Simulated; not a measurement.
# SrLaCoO4: the cost of one run

Method: DFT PBE, scalar-relativistic, plane waves, PAW.

### Step 1. Starting point

It takes space group I4mm (No. 107, tetragonal). The conventional cell has a = 3.870 Å, b = 3.870 Å, c = 12.643 Å, α = 90.00°, β = 90.00°, γ = 90.00°. Co (site symmetry 4mm) is surrounded by 6 O at 1.94 to 2.14 Å. Around O (site symmetry 2mm) lie 2 Co at 1.94 Å and 2 La at 2.59 Å and 2 Sr at 2.68 Å. O (site symmetry 4mm) has 1 Co at 2.14 Å and 1 La at 2.36 Å and 4 Sr at 2.76 Å in its first shell of neighbours. Around Sr (site symmetry 4mm) lie 9 O at 2.47 to 2.76 Å.

Coordinates:

```
Co La O Sr
1.0
    -1.93522    1.93522    6.32172
     1.93522   -1.93522    6.32172
     1.93522    1.93522   -6.32172
Co La O Sr
1 1 4 1
Direct
  0.00288 0.00288 0.00000
  0.35855 0.35855 0.00000
  0.99429 0.49429 0.50000
  0.49429 0.99429 0.50000
  0.83647 0.83647 0.00000
  0.17215 0.17215 0.00000
  0.64142 0.64142 0.00000
```

Starting moments: Co 4.00 μB.

### Step 2. The first run (PBE, 6×6×6 mesh)

input.yaml reads:

```yaml
crystal:
  lattice:
    - [-1.93522418, 1.93522418, 6.3217155]
    - [1.93522418, -1.93522418, 6.3217155]
    - [1.93522418, 1.93522418, -6.3217155]
  atoms:
    - { symbol: Co, position: [0.002876, 0.002876, 0.0], spin: 4.0 }
    - { symbol: La, position: [0.358545, 0.358545, 0.0] }
    - { symbol: O, position: [0.994287, 0.494287, 0.5] }
    - { symbol: O, position: [0.494287, 0.994287, 0.5] }
    - { symbol: O, position: [0.8364745, 0.8364745, 0.0] }
    - { symbol: O, position: [0.1721515, 0.1721515, 0.0] }
    - { symbol: Sr, position: [0.641421, 0.641421, 0.0] }
basis:
  ecutwfc: 420
kpoints:
  mp_grid: { grid: [6, 6, 6] }
hamiltonian:
  xc: pbe
scf:
  occupations: { method: gaussian, width: 0.1 }
  lower_state_search: "off"
output:
  forces: true
  stress: true
  eigenvalues: true
  populations: true
magnetization:
  spin_polarized: true
```

The run is started by

```bash
$ dft run input.yaml --threads 8 --pin off --max-ram 14336MiB --backend cpu --events-out ev --progress --plain --runs-dir out
```

What time and memory should one allow on 8 threads of Arm Neoverse V1, shared host?

About 7.7 s, with a peak of 0.54 GiB.
